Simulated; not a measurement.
# GaClO (triplet): geometry optimisation

Aim: relax a generated start of GaClO (triplet) and see which bonds hold.

Computed with an electronic-structure code, Gaussian basis. Level: UKS PBE0/def2-TZVP.

## Step 1: Where the work starts

3 atoms, charge 0, spin multiplicity 3.

Atoms are counted from 1 here; the program's logs count them from 0.

Bond lengths: Cl1–Ga3 2.236 Å, O2–Ga3 1.707 Å. Angles: Cl1–Ga3–O2 89.7°.

The start was built by rule and, where that kept it together, relaxed with GFN2-xTB. Sticks and bond lists go by distance. No spin-orbit coupling is included. 

## Step 2: Relaxation

The input, in.yaml:

```yaml
crystal:
  periodic: [false, false, false]
  atoms:
    - {symbol: Cl, position_ang: [-1.543348, -0.409596, -0.003970]}
    - {symbol: O, position_ang: [0.466795, 1.547284, 0.013226]}
    - {symbol: Ga, position_ang: [0.677652, -0.146784, -0.001016]}
basis:
  gaussian: {orbitals: def2-TZVP}
magnetization: {spin_polarized: true, initial_magnetization: 2}
hamiltonian: {xc: pbe0}
relax: {f_tol: 0.004, max_steps: 80}
```

On the command line:

```console
$ dft run in.yaml --threads 1 --pin off --events-out ev --progress --plain --max-ram 2176MiB
```

What it wrote:

```text
Functional definition: PBE0
  name "PBE0"
  cite "Adamo & Barone, J. Chem. Phys. 110, 6158 (1999) doi:10.1063/1.478522"
  cite "Perdew, Burke & Ernzerhof, Phys. Rev. Lett. 77, 3865 (1996) doi:10.1103/PhysRevLett.77.3865"
  parent pbe
  parameter a = 0.25
  parameter kappa = 0.804
  parameter beta = 0.06672455060314922
  exchange = (1 - a)*pbe_x(kappa = kappa, mu = beta*pi^2/3) + a*exact_x
  correlation = pbe_c(beta = beta)
832 factors; their error is unknown
mean field evaluation 1: about -66921.3223 eV, gradient 5.3e1 eV
mean field evaluation 2: about -66752.4387 eV, gradient 1.4e2 eV
mean field evaluation 4: about -66932.6413 eV, gradient 1.9e1 eV
mean field evaluation 8: about -66934.1562 eV, gradient 8.9e-1 eV
mean field evaluation 16: about -66934.3913 eV, gradient 8.7e-3 eV
mean field -66934.39132831 eV, -2459.7935115554 hartree, gradient 1.6e-5 eV, S^2 2.008459; 1 other end points of the search recorded, 0 dependent functions left out
the calculation of the forces begins
reference -66934.39135195 eV, -2459.7935124241 hartree; 29, 27 occupied and 87, 89 virtual orbitals, 832 factors
relax step   1: F+E_penalty+E_count = -66934.39132831 eV  Δ(F+E_penalty+E_count) = +0.000e0 eV  max|allowed force component| = 2.898e0 eV/Å  Δτ_max = 0.0000 Å  (68 SCF iters, accepted)
these checks for a lower state are left out or cut short: starts, cluster_reference, orbital_swaps, neighbouring_geometries, increment
832 factors; their error is unknown
mean field evaluation 32: about -66934.4191 eV, gradient 5.6e-1 eV
mean field -66934.66929265 eV, -2459.8037265565 hartree, gradient 4.6e-6 eV, S^2 2.007489; 0 other end points of the search recorded, 0 dependent functions left out
the calculation of the forces begins
reference -66934.66931677 eV, -2459.8037274429 hartree; 29, 27 occupied and 87, 89 virtual orbitals, 832 factors
relax step   2: F+E_penalty+E_count = -66934.66929265 eV  Δ(F+E_penalty+E_count) = -2.780e-1 eV  max|allowed force component| = 1.180e0 eV/Å  Δτ_max = 0.1949 Å  (59 SCF iters, accepted)
these checks for a lower state are left out or cut short: starts, cluster_reference, orbital_swaps, neighbouring_geometries, increment
832 factors; their error is unknown
mean field -66934.70468493 eV, -2459.8050271989 hartree, gradient 9.8e-6 eV, S^2 2.008213; 0 other end points of the search recorded, 0 dependent functions left out
the calculation of the forces begins
reference -66934.70470918 eV, -2459.8050280899 hartree; 29, 27 occupied and 87, 89 virtual orbitals, 832 factors
relax step   3: F+E_penalty+E_count = -66934.70468493 eV  Δ(F+E_penalty+E_count) = -3.539e-2 eV  max|allowed force component| = 8.783e-1 eV/Å  Δτ_max = 0.1950 Å  (55 SCF iters, accepted)
these checks for a lower state are left out or cut short: starts, cluster_reference, orbital_swaps, neighbouring_geometries, increment
832 factors; their error is unknown
mean field evaluation 64: about -66934.7351 eV, gradient 1.2e-5 eV
mean field -66934.73509071 eV, -2459.8061445904 hartree, gradient 1.3e-6 eV, S^2 2.008212; 0 other end points of the search recorded, 0 dependent functions left out
the calculation of the forces begins
reference -66934.73511500 eV, -2459.8061454833 hartree; 29, 27 occupied and 87, 89 virtual orbitals, 832 factors
relax step   4: F+E_penalty+E_count = -66934.73509071 eV  Δ(F+E_penalty+E_count) = -3.041e-2 eV  max|allowed force component| = 1.215e-1 eV/Å  Δτ_max = 0.0690 Å  (56 SCF iters, accepted)
these checks for a lower state are left out or cut short: starts, cluster_reference, orbital_swaps, neighbouring_geometries, increment
832 factors; their error is unknown
mean field -66934.73602467 eV, -2459.8061789131 hartree, gradient 6.7e-6 eV, S^2 2.008054; 0 other end points of the search recorded, 0 dependent functions left out
the calculation of the forces begins
reference -66934.73604897 eV, -2459.8061798061 hartree; 29, 27 occupied and 87, 89 virtual orbitals, 832 factors
relax step   5: F+E_penalty+E_count = -66934.73602467 eV  Δ(F+E_penalty+E_count) = -9.340e-4 eV  max|allowed force component| = 2.568e-2 eV/Å  Δτ_max = 0.0142 Å  (56 SCF iters, accepted)
these checks for a lower state are left out or cut short: starts, cluster_reference, orbital_swaps, neighbouring_geometries, increment
832 factors; their error is unknown
mean field evaluation 96: about -66934.7360 eV, gradient 9.6e-6 eV
mean field -66934.73604791 eV, -2459.8061797671 hartree, gradient 2.2e-6 eV, S^2 2.008012; 0 other end points of the search recorded, 0 dependent functions left out
the calculation of the forces begins
reference -66934.73607221 eV, -2459.8061806601 hartree; 29, 27 occupied and 87, 89 virtual orbitals, 832 factors
relax step   6: F+E_penalty+E_count = -66934.73604791 eV  Δ(F+E_penalty+E_count) = -2.324e-5 eV  max|allowed force component| = 1.316e-2 eV/Å  Δτ_max = 0.0037 Å  (54 SCF iters, accepted)
these checks for a lower state are left out or cut short: starts, cluster_reference, orbital_swaps, neighbouring_geometries, increment
832 factors; their error is unknown
mean field -66934.73605588 eV, -2459.8061800599 hartree, gradient 1.2e-6 eV, S^2 2.008026; 0 other end points of the search recorded, 0 dependent functions left out
the calculation of the forces begins
reference -66934.73608018 eV, -2459.8061809528 hartree; 29, 27 occupied and 87, 89 virtual orbitals, 832 factors
relax step   7: F+E_penalty+E_count = -66934.73605588 eV  Δ(F+E_penalty+E_count) = -7.966e-6 eV  max|allowed force component| = 4.371e-5 eV/Å  Δτ_max = 0.0013 Å  (50 SCF iters, accepted)
832 factors; their error is unknown
mean field evaluation 128: about -66934.7359 eV, gradient 1.2e-1 eV
mean field -66934.73605588 eV, -2459.8061800599 hartree, gradient 1.2e-6 eV, S^2 2.008026; 2 other end points of the search recorded, 0 dependent functions left out
the calculation of the forces begins
reference -66934.73608018 eV, -2459.8061809528 hartree; 29, 27 occupied and 87, 89 virtual orbitals, 832 factors
Total energy: -66934.73608018 eV, -2459.8061809528 hartree
Atom 0 at    -1.614760    -0.632528    -0.005877 Å, force     0.000040     0.000006     0.000000 eV/Å
Atom 1 at     0.736558     1.722375     0.014794 Å, force     0.000003    -0.000010    -0.000000 eV/Å
Atom 2 at     0.479301    -0.098943    -0.000677 Å, force    -0.000044     0.000003     0.000000 eV/Å
Dipole moment:     0.345651    -0.294782    -0.002376 e Å
```

Wall time 1.7 min (1 thread of Intel Xeon Platinum 8259CL at 2.50GHz, shared host); peak memory 0.45 GiB.

Relaxation path:

| step | energy from step 1 (eV) | largest force component (eV/Å) |
| --- | --- | --- |
| 1 | 0.0000 | 2.8983 |
| 2 | -0.2780 | 1.1804 |
| 3 | -0.3134 | 0.8783 |
| 4 | -0.3438 | 0.1215 |
| 5 | -0.3447 | 0.0257 |
| 6 | -0.3447 | 0.0132 |
| 7 | -0.3447 | 0.0000 |

Distances of close pairs at the start and the end, largest changes first:

```csv
bond,before (Å),after (Å),change (Å)
O2–Ga3,1.707,1.839,+0.132
Cl1–Ga3,2.236,2.161,-0.076
```

Mulliken charges at the end point, from the report:

```csv
atom,value (e)
Cl1,-0.26
O2,-0.26
Ga3,0.52
```

At the end: Bond lengths: Cl1–Ga3 2.161 Å, O2–Ga3 1.839 Å. Angles: Cl1–Ga3–O2 112.3°.

## Step 3: Outcome

```
                  quantity           value
                     steps               7
             energy gained        0.345 eV
shift from the start (rms)         0.258 Å
              total energy  -66934.7361 eV
             dipole moment          2.18 D
                      ⟨S²⟩           2.008
```

What this shows: The bonds of the start are those of the end. O2–Ga3 went from 1.707 to 1.839 Å. No vibrations were run, so this is a stationary point, not a proven minimum, and this spin need not be the ground state's.
